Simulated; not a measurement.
# CdInS₂: a line through a two-coordinate scan, part 2 of 2

How does the energy of CdInS₂ (P-3m1, No. 164; 4 atoms in the cell) vary with shift of S3 along [0 0 1], at c/a of the conventional cell at fixed volume = 1.584?

DFT PBE, scalar-relativistic, plane waves, PAW. The steps go on from the part before.

**9. Grid point (0.000 Å, 1.584)**

input.yaml reads:

```yaml
crystal:
  lattice:
    - [4.009243733, 0.0, 0.0]
    - [-2.0046218665, 3.4721069228, 0.0]
    - [0.0, 0.0, 6.3490383756]
  atoms:
    - { symbol: Cd, position: [0.0, 0.0, 0.0] }
    - { symbol: In, position: [0.0, 0.0, 0.5] }
    - { symbol: S, position: [0.6666666667, 0.3333333333, 0.7578554487] }
    - { symbol: S, position: [0.3333333333, 0.6666666667, 0.2421445513] }
basis:
  ecutwfc: 420
kpoints:
  mp_grid: { grid: [12, 12, 6] }
hamiltonian:
  xc: pbe
scf:
  occupations: { method: gaussian, width: 0.15 }
output:
  forces: true
  stress: true
  eigenvalues: true
  write_density: true
  write_potential: true
  elf: true
  volumetric_format: npy
```

On the command line:

```sh
$ dft run input.yaml --threads 2 --pin off --max-ram 4096MiB --backend cpu --events-out ev --progress --plain --runs-dir out
```

What it wrote, cut to the lines that bear on the results:

```text
Warning: RAYON_NUM_THREADS=2 ignored (pool sized by the plan → 2); use --threads N
[...]
Pseudopotentials: kind: paw
Pseudopotential: Cd, paw, valence charge 20, recommended cutoff 420 eV (normal), Cd.paw
Pseudopotential: In, paw, valence charge 13, recommended cutoff 420 eV (normal), In.paw
Pseudopotential: S, paw, valence charge 6, recommended cutoff 420 eV (normal), S.paw
Functional definition: PBE
[...]
Crystal: 4 atoms, lattice volume = 88.382 Å³
Basis set: ecut = 420 eV, 1749 PW (Γ), exchange–correlation on 54×54×90 points (8 copies of the dense FFT grid, shifted against one another)
Bands: 27, of which v1, the nominal top of the filled ones, is band 23 counted from 1 (22 counted from 0)
Symmetry: 12 space group operations
Space group: P-3m1 (ITA 164), of the structure as read, at distance tolerance 4.5e-5 Å
k-points: 100 of 864
[...]
SCF iter   1: F=—  HF=-15657.846675 eV  |F-HF|=—  |Δ(HF+E_count)|=         —  Δρ=2.26e-3  dr2=7.66e-3  ethr=1.77e-3  ⟨swp⟩=5.2  Hψ=10713  notcnv=0
[...]
SCF iter   7: F=-15657.845481 eV  HF=-15657.845481 eV  |F-HF|=1.65e-9  |Δ(HF+E_count)|=   1.29e-8  Δρ=4.09e-6  dr2=7.11e-9  ethr=2.22e-10  ⟨swp⟩=9.0  Hψ=18473  notcnv=0
[...]
SCF converged after 7 iterations
Free energy (F): -15657.845481 eV
[...]
E sigma→0 (E₀):  -15657.835654 eV
Entropy (-TS):   -0.019654 eV (-4.913 meV/atom)
Fermi energy:    9.568495 eV
[...]
--- Forces (eV/Å), atoms counted from 1 ---
  atom   1  Cd     0.00000000    -0.00000000     0.00000000
  atom   2  In     0.00000000     0.00000000     0.00000000
  atom   3  S      0.00000000    -0.00000000     0.11813829
  atom   4  S      0.00000000     0.00000000    -0.11813829
[...]
--- Stress (GPa, compression-positive) ---
       -1.546239       0.000000      -0.000000
        0.000000      -1.546239      -0.000000
       -0.000000      -0.000000       6.404024
  P = ⅓ Tr σ = 1.1038 GPa (11.038 kbar)
--- Band table (eV; the first three rows and the last of 100) ---
[... band rows left out ...]
[...]
```

It took 9 s on 2 threads of Intel Xeon at 2.70GHz, shared host; peak memory 0.52 GiB.

Density in a lattice plane of the grid's cell (edges 4.01 and 6.35 Å, at 0.000 of the third edge), which holds Cd and In.

Ten even steps from '0' (0.06 e/Å³) to '9' (26.58 e/Å³):
```
6420000000000024
1100000000000001
0000000000000000
0000000000000000
0000000000000000
0000000000000000
0000000000000000
1000000000000000
3210000000000012
4310000000000013
3210000000000012
1000000000000000
0000000000000000
0000000000000000
0000000000000000
0000000000000000
0000000000000000
1100000000000001
6420000000000024
9730000000000037
```
Columns run along the first of these edges and rows up along the second, over one cell in 16 and 20 even steps from the bottom left corner. Atoms in the plane (fractional): Cd at (0.00, 0.00), In at (0.00, 0.50).

ELF in the same plane.

Values, 12 rows by 8 columns:
```
0.57 0.42 0.16 0.18 0.26 0.18 0.16 0.42
0.21 0.15 0.18 0.50 0.64 0.50 0.18 0.15
0.11 0.12 0.28 0.62 0.71 0.62 0.28 0.12
0.24 0.20 0.22 0.44 0.57 0.44 0.22 0.20
0.10 0.24 0.21 0.19 0.20 0.19 0.21 0.24
0.00 0.08 0.26 0.14 0.07 0.14 0.26 0.08
0.10 0.24 0.21 0.19 0.20 0.19 0.21 0.24
0.24 0.20 0.22 0.44 0.57 0.44 0.22 0.20
0.11 0.12 0.28 0.62 0.71 0.62 0.28 0.12
0.21 0.15 0.18 0.50 0.64 0.50 0.18 0.15
0.57 0.42 0.16 0.18 0.26 0.18 0.16 0.42
0.92 0.59 0.24 0.10 0.07 0.10 0.24 0.59
```
Columns run along the first of these edges and rows up along the second, over one cell in 8 and 12 even steps from the bottom left corner. Atoms in the plane (fractional): Cd at (0.00, 0.00), In at (0.00, 0.50).

Both are smooth fields of the valence electrons: close to the nuclei they are not physical.

Outside the cores ELF peaks at 0.87 in the shell around S, 0.9 Å from S.

On the map this point reads 41 meV/atom.

**10. Grid point (0.083 Å, 1.584)**

input.yaml reads:

```yaml
crystal:
  lattice:
    - [4.009243733, 0.0, 0.0]
    - [-2.0046218665, 3.4721069228, 0.0]
    - [0.0, 0.0, 6.3490383756]
  atoms:
    - { symbol: Cd, position: [0.0, 0.0, 0.0] }
    - { symbol: In, position: [0.0, 0.0, 0.5] }
    - { symbol: S, position: [0.6666666667, 0.3333333333, 0.7700708788] }
    - { symbol: S, position: [0.3333333333, 0.6666666667, 0.2299291212] }
basis:
  ecutwfc: 420
kpoints:
  mp_grid: { grid: [12, 12, 6] }
hamiltonian:
  xc: pbe
scf:
  occupations: { method: gaussian, width: 0.15 }
output:
  forces: true
  stress: true
  eigenvalues: true
```

On the command line:

```sh
$ dft run input.yaml --threads 2 --pin off --max-ram 4096MiB --backend cpu --events-out ev --progress --plain --runs-dir out
```

What it wrote, cut to the lines that bear on the results:

```text
Warning: RAYON_NUM_THREADS=2 ignored (pool sized by the plan → 2); use --threads N
[...]
[... 5 set-up lines as earlier in the session ...]
[...]
Crystal: 4 atoms, lattice volume = 88.382 Å³
Basis set: ecut = 420 eV, 1749 PW (Γ), exchange–correlation on 54×54×90 points (8 copies of the dense FFT grid, shifted against one another)
Bands: 27, of which v1, the nominal top of the filled ones, is band 23 counted from 1 (22 counted from 0)
[... 2 set-up lines as earlier in the session ...]
k-points: 100 of 864
[...]
SCF iter   1: F=—  HF=-15657.834826 eV  |F-HF|=—  |Δ(HF+E_count)|=         —  Δρ=2.03e-3  dr2=6.46e-3  ethr=1.77e-3  ⟨swp⟩=5.2  Hψ=10763  notcnv=0
[...]
SCF iter   7: F=-15657.833822 eV  HF=-15657.833822 eV  |F-HF|=1.10e-9  |Δ(HF+E_count)|=   8.92e-9  Δρ=3.52e-6  dr2=5.30e-9  ethr=2.22e-10  ⟨swp⟩=4.4  Hψ=9233  notcnv=0
[...]
SCF converged after 7 iterations
Free energy (F): -15657.833822 eV
[...]
E sigma→0 (E₀):  -15657.824696 eV
Entropy (-TS):   -0.018253 eV (-4.563 meV/atom)
Fermi energy:    9.415610 eV
[...]
--- Forces (eV/Å), atoms counted from 1 ---
  atom   1  Cd     0.00000000     0.00000000     0.00000000
  atom   2  In     0.00000000     0.00000000     0.00000000
  atom   3  S     -0.00000000    -0.00000000    -0.27853992
  atom   4  S      0.00000000     0.00000000     0.27853992
[...]
--- Stress (GPa, compression-positive) ---
       -1.113736       0.000000       0.000000
       -0.000000      -1.113736      -0.000000
        0.000000      -0.000000       6.382854
  P = ⅓ Tr σ = 1.3851 GPa (13.851 kbar)
--- Band table (eV; the first three rows and the last of 100) ---
[... band rows left out ...]
[...]
```

Wall time 5.8 s (2 threads of Intel Xeon at 2.70GHz, shared host); peak memory 0.52 GiB.

Energy on the map's scale: 44 meV/atom.

**11. Grid point (0.167 Å, 1.584)**

input.yaml, as its differences from that of step 10:

```diff
@@ -8,4 +8,4 @@
     - { symbol: In, position: [0.0, 0.0, 0.5] }
-    - { symbol: S, position: [0.6666666667, 0.3333333333, 0.7700708788] }
-    - { symbol: S, position: [0.3333333333, 0.6666666667, 0.2299291212] }
+    - { symbol: S, position: [0.6666666667, 0.3333333333, 0.7823009908] }
+    - { symbol: S, position: [0.3333333333, 0.6666666667, 0.2176990092] }
 basis:
```

On the command line:

```sh
$ dft run input.yaml --threads 2 --pin off --max-ram 4096MiB --backend cpu --events-out ev --progress --plain --runs-dir out
```

What it wrote, cut to the lines that bear on the results:

```text
Warning: RAYON_NUM_THREADS=2 ignored (pool sized by the plan → 2); use --threads N
[...]
[... 5 set-up lines as earlier in the session ...]
[...]
Crystal: 4 atoms, lattice volume = 88.382 Å³
Basis set: ecut = 420 eV, 1749 PW (Γ), exchange–correlation on 54×54×90 points (8 copies of the dense FFT grid, shifted against one another)
Bands: 27, of which v1, the nominal top of the filled ones, is band 23 counted from 1 (22 counted from 0)
[... 2 set-up lines as earlier in the session ...]
k-points: 100 of 864
[...]
SCF iter   1: F=—  HF=-15657.756989 eV  |F-HF|=—  |Δ(HF+E_count)|=         —  Δρ=1.91e-3  dr2=5.18e-3  ethr=1.77e-3  ⟨swp⟩=5.3  Hψ=10791  notcnv=0
[...]
SCF iter   7: F=-15657.756362 eV  HF=-15657.756362 eV  |F-HF|=7.46e-10  |Δ(HF+E_count)|=   9.94e-9  Δρ=3.20e-6  dr2=4.63e-9  ethr=2.22e-10  ⟨swp⟩=4.2  Hψ=8503  notcnv=0
[...]
SCF converged after 7 iterations
Free energy (F): -15657.756362 eV
[...]
E sigma→0 (E₀):  -15657.747786 eV
Entropy (-TS):   -0.017153 eV (-4.288 meV/atom)
Fermi energy:    9.266572 eV
[...]
--- Forces (eV/Å), atoms counted from 1 ---
  atom   1  Cd     0.00000000     0.00000000     0.00000000
  atom   2  In     0.00000000     0.00000000     0.00000000
  atom   3  S     -0.00000000    -0.00000000    -0.72616052
  atom   4  S      0.00000000     0.00000000     0.72616052
[...]
--- Stress (GPa, compression-positive) ---
       -0.280007       0.000000      -0.000000
        0.000000      -0.280007      -0.000000
        0.000000      -0.000000       6.531720
  P = ⅓ Tr σ = 1.9906 GPa (19.906 kbar)
--- Band table (eV; the first three rows and the last of 100) ---
[... band rows left out ...]
[...]
```

It took 5.9 s on 2 threads of Intel Xeon at 2.70GHz, shared host; peak memory 0.52 GiB.

On the map this point reads 63 meV/atom.

**12. Grid point (0.250 Å, 1.584)**

input.yaml, as its differences from that of step 11:

```diff
@@ -8,4 +8,4 @@
     - { symbol: In, position: [0.0, 0.0, 0.5] }
-    - { symbol: S, position: [0.6666666667, 0.3333333333, 0.7823009908] }
-    - { symbol: S, position: [0.3333333333, 0.6666666667, 0.2176990092] }
+    - { symbol: S, position: [0.6666666667, 0.3333333333, 0.7945164209] }
+    - { symbol: S, position: [0.3333333333, 0.6666666667, 0.2054835791] }
 basis:
@@ -22 +22,5 @@
   eigenvalues: true
+  write_density: true
+  write_potential: true
+  elf: true
+  volumetric_format: npy
```

On the command line:

```sh
$ dft run input.yaml --threads 2 --pin off --max-ram 4096MiB --backend cpu --events-out ev --progress --plain --runs-dir out
```

What it wrote, cut to the lines that bear on the results:

```text
[...]
SCF converged after 6 iterations
Free energy (F): -15657.606521 eV
[...]
E sigma→0 (E₀):  -15657.598446 eV
Entropy (-TS):   -0.016149 eV (-4.037 meV/atom)
Fermi energy:    9.133777 eV
[...]
--- Forces (eV/Å), atoms counted from 1 ---
  atom   1  Cd     0.00000000     0.00000000     0.00000000
  atom   2  In     0.00000000    -0.00000000     0.00000000
  atom   3  S      0.00000000    -0.00000000    -1.21139052
  atom   4  S      0.00000000     0.00000000     1.21139052
[...]
--- Stress (GPa, compression-positive) ---
        0.974914      -0.000000       0.000000
       -0.000000       0.974914      -0.000000
        0.000000      -0.000000       6.843767
  P = ⅓ Tr σ = 2.9312 GPa (29.312 kbar)
--- Band table (eV; the first three rows and the last of 100) ---
  k-point 0: bands = ["-93.2567", "-54.3688", "-54.3126", "-54.3126", "-5.3067", "-5.2305", "-5.2305", "-5.2076", "-5.2076", "-4.5309", "-3.2518", "0.3369", "0.3902", "0.3902", "0.7838", "0.7838", "3.2607", "7.1967", "7.1967", "7.3582", "7.4575", "7.8605", "7.8605", "10.9631", "13.7335", [...]
[...]
```

Run time: 7.2 s. Hardware: 2 threads of Intel Xeon at 2.70GHz, shared host; peak memory 0.52 GiB.

That is 101 meV/atom from the zero.

**13. Grid point (0.333 Å, 1.584)**

input.yaml reads:

```yaml
crystal:
  lattice:
    - [4.009243733, 0.0, 0.0]
    - [-2.0046218665, 3.4721069228, 0.0]
    - [0.0, 0.0, 6.3490383756]
  atoms:
    - { symbol: Cd, position: [0.0, 0.0, 0.0] }
    - { symbol: In, position: [0.0, 0.0, 0.5] }
    - { symbol: S, position: [0.6666666667, 0.3333333333, 0.806746533] }
    - { symbol: S, position: [0.3333333333, 0.6666666667, 0.193253467] }
basis:
  ecutwfc: 420
kpoints:
  mp_grid: { grid: [12, 12, 6] }
hamiltonian:
  xc: pbe
scf:
  occupations: { method: gaussian, width: 0.15 }
output:
  forces: true
  stress: true
  eigenvalues: true
```

On the command line:

```sh
$ dft run input.yaml --threads 2 --pin off --max-ram 4096MiB --backend cpu --events-out ev --progress --plain --runs-dir out
```

What it wrote, cut to the lines that bear on the results:

```text
[...]
SCF converged after 6 iterations
Free energy (F): -15657.378796 eV
[...]
E sigma→0 (E₀):  -15657.370719 eV
Entropy (-TS):   -0.016152 eV (-4.038 meV/atom)
Fermi energy:    9.024084 eV
[...]
--- Forces (eV/Å), atoms counted from 1 ---
  atom   1  Cd     0.00000000     0.00000000     0.00000000
  atom   2  In     0.00000000     0.00000000     0.00000000
  atom   3  S      0.00000000    -0.00000000    -1.72531450
  atom   4  S      0.00000000     0.00000000     1.72531450
[...]
--- Stress (GPa, compression-positive) ---
        2.672604      -0.000000      -0.000000
        0.000000       2.672604      -0.000000
       -0.000000      -0.000000       7.312821
  P = ⅓ Tr σ = 4.2193 GPa (42.193 kbar)
--- Band table (eV; the first three rows and the last of 100) ---
  k-point 0: bands = ["-93.2484", "-54.3609", "-54.3057", "-54.3057", "-5.3321", "-5.2501", "-5.2501", "-5.2289", "-5.2289", "-4.6190", "-3.1673", "0.3113", "0.3117", "0.3117", "0.7762", "0.7762", "3.3206", "7.2208", "7.2208", "7.3148", "7.4396", "7.9104", "7.9104", "11.1490", "13.5691", [...]
[...]
```

It took 5.6 s on 2 threads of Intel Xeon at 2.70GHz, shared host; peak memory 0.51 GiB.

On the map this point reads 158 meV/atom.

**14. A further run, with the input changed**

input.yaml, as its differences from that of step 13:

```diff
@@ -13,3 +13,3 @@
 kpoints:
-  mp_grid: { grid: [12, 12, 6] }
+  mp_grid: { grid: [12, 11, 7] }
 hamiltonian:
@@ -18,5 +18,6 @@
   occupations: { method: gaussian, width: 0.15 }
+  max_iter: 100
 output:
   forces: true
+  eigenvalues: true
   stress: true
-  eigenvalues: true
```

On the command line:

```sh
$ dft run input.yaml --threads 2 --pin off --max-ram 4096MiB --backend cpu --events-out ev --progress --plain --runs-dir out
```

What it wrote, cut to the lines that bear on the results:

```text
Warning: crystal.symmetry: narrowed to the stabiliser of the k-point mesh — unitary ops 12 → 2; excluded 10 operations that carry a point of the 12×11×7 mesh (shift [0, 0, 0]) off the mesh (the run samples exactly the mesh kpoints.mp_grid names, as under crystal.symmetry.detect: false, [...]
Warning: RAYON_NUM_THREADS=2 ignored (pool sized by the plan → 2); use --threads N
[...]
[... 5 set-up lines as earlier in the session ...]
[...]
Crystal: 4 atoms, lattice volume = 88.382 Å³
Basis set: ecut = 420 eV, 1749 PW (Γ), exchange–correlation on 54×54×90 points (8 copies of the dense FFT grid, shifted against one another)
Bands: 27, of which v1, the nominal top of the filled ones, is band 23 counted from 1 (22 counted from 0)
Symmetry: 2 space group operations
k-points: 463 of 924
[...]
SCF iter   1: F=—  HF=-15657.378552 eV  |F-HF|=—  |Δ(HF+E_count)|=         —  Δρ=2.54e-3  dr2=5.47e-3  ethr=1.77e-3  ⟨swp⟩=5.4  Hψ=49956  notcnv=0
[...]
SCF iter   7: F=-15657.377470 eV  HF=-15657.377470 eV  |F-HF|=1.01e-9  |Δ(HF+E_count)|=   6.20e-8  Δρ=1.84e-6  dr2=2.20e-9  ethr=2.22e-10  ⟨swp⟩=4.2  Hψ=41832  notcnv=0
[...]
SCF converged after 7 iterations
Free energy (F): -15657.377470 eV
[...]
E sigma→0 (E₀):  -15657.368043 eV
Entropy (-TS):   -0.018855 eV (-4.714 meV/atom)
Fermi energy:    9.030703 eV
[...]
--- Forces (eV/Å), atoms counted from 1 ---
  atom   1  Cd     0.00000000     0.00000000     0.00000000
  atom   2  In     0.00000000     0.00000000     0.00000000
  atom   3  S     -0.00040030    -0.00603132    -1.72587965
  atom   4  S      0.00040030     0.00603132     1.72587965
[...]
--- Stress (GPa, compression-positive) ---
        2.668860       0.012102       0.013201
        0.012102       2.692020      -0.004476
        0.013201      -0.004476       7.311912
  P = ⅓ Tr σ = 4.2243 GPa (42.243 kbar)
--- Band table (eV; the first three rows and the last of 463) ---
[... band rows left out ...]
[...]
```

Wall time 34 s (2 threads of Intel Xeon at 2.70GHz, shared host); peak memory 0.99 GiB.

**15. A look at that input**

The program finished normally, with warnings (symmetry narrowed by mesh). Its log warns: «crystal.symmetry: narrowed to the stabiliser of the k-point mesh — unitary ops 12 → 2; excluded 10 operations that carry a point of the 12×11×7 mesh (shift [0, 0 ...»

Look at the input: kpoints.mp_grid.grid is [12, 11, 7]. What could go wrong: uneven k-mesh. No harm here: the energy lies within 1 meV an atom of the sound run's.

The way back: set kpoints.mp_grid.grid to [12, 12, 6].

```csv
run,ending,energy change,pressure (GPa),gap (eV),force (eV/Å),cycles,time
step 13,converged,0,4.2,0.00,1.73,6,5.6 s
altered,converged,+0.3 meV/atom,4.2,0.00,1.73,7,34 s
```

Changing the k-point mesh leaves the energy as it was (+0.3 meV/atom). Cost: 7 SCF cycles against 6, 34 s against 5.6 s.

**16. The line in numbers**

This closing draws on all 2 parts.

| shift of S3 along [0 0 1], its symmetry partners moved as symmetry demands (measured in the relaxed cell) (Å) | step | energy (meV/atom) | slope (meV/atom per Å) | pressure (GPa) | largest force on an atom (eV/Å) |
| --- | --- | --- | --- | --- | --- |
| −0.333 | 3 | 147 | −519 | 3.16 | 1.11 |
| −0.250 | 5 | 107 | −440 | 2.07 | 0.94 |
| −0.167 | 7 | 75 | −335 | 1.40 | 0.72 |
| −0.083 | 8 | 52 | −209 | 1.11 | 0.45 |
| 0.000 | 9 | 41 | −55 | 1.10 | 0.12 |
| 0.083 | 10 | 44 | 130 | 1.39 | 0.28 |
| 0.167 | 11 | 63 | 338 | 1.99 | 0.73 |
| 0.250 | 12 | 101 | 565 | 2.93 | 1.21 |
| 0.333 | 13 | 158 | 804 | 4.22 | 1.73 |

Energies count from the relaxed crystal. Slopes come from the forces (and the stress, where the cell changes), not from differences of energies.

```csv
run,outcome
"step 4, run with ecutwfc 25.7 Ry, mp_grid.shift [0.5, 0.5, 0.5], preconditioner local_kerker (against step 3)",+1.5 meV/atom; the largest force goes from 1.11 to 1.14 eV/Å
"step 6, run with ecutrho_ratio 4, accuracy medium, ecutwfc left out (against step 5)",0.0 meV/atom
"step 14, run with mp_grid.grid [12, 11, 7] (against step 13)","converged, 7 SCF cycles"
```

In words: The lowest point of the line is at 0.000 Å, 41 meV/atom from the zero. Energies and slopes round the minimum, fitted together, put the minimum at 0.0262 Å, with a curvature of about 2200 meV/atom per Å². The highest point computed, at 0.333 Å, lies 117 meV/atom above the lowest. This is one cut through a surface in two coordinates; the map's lowest point lies off it. Spin polarisation is off in the runs that give these values; a magnetic solution could lie lower.
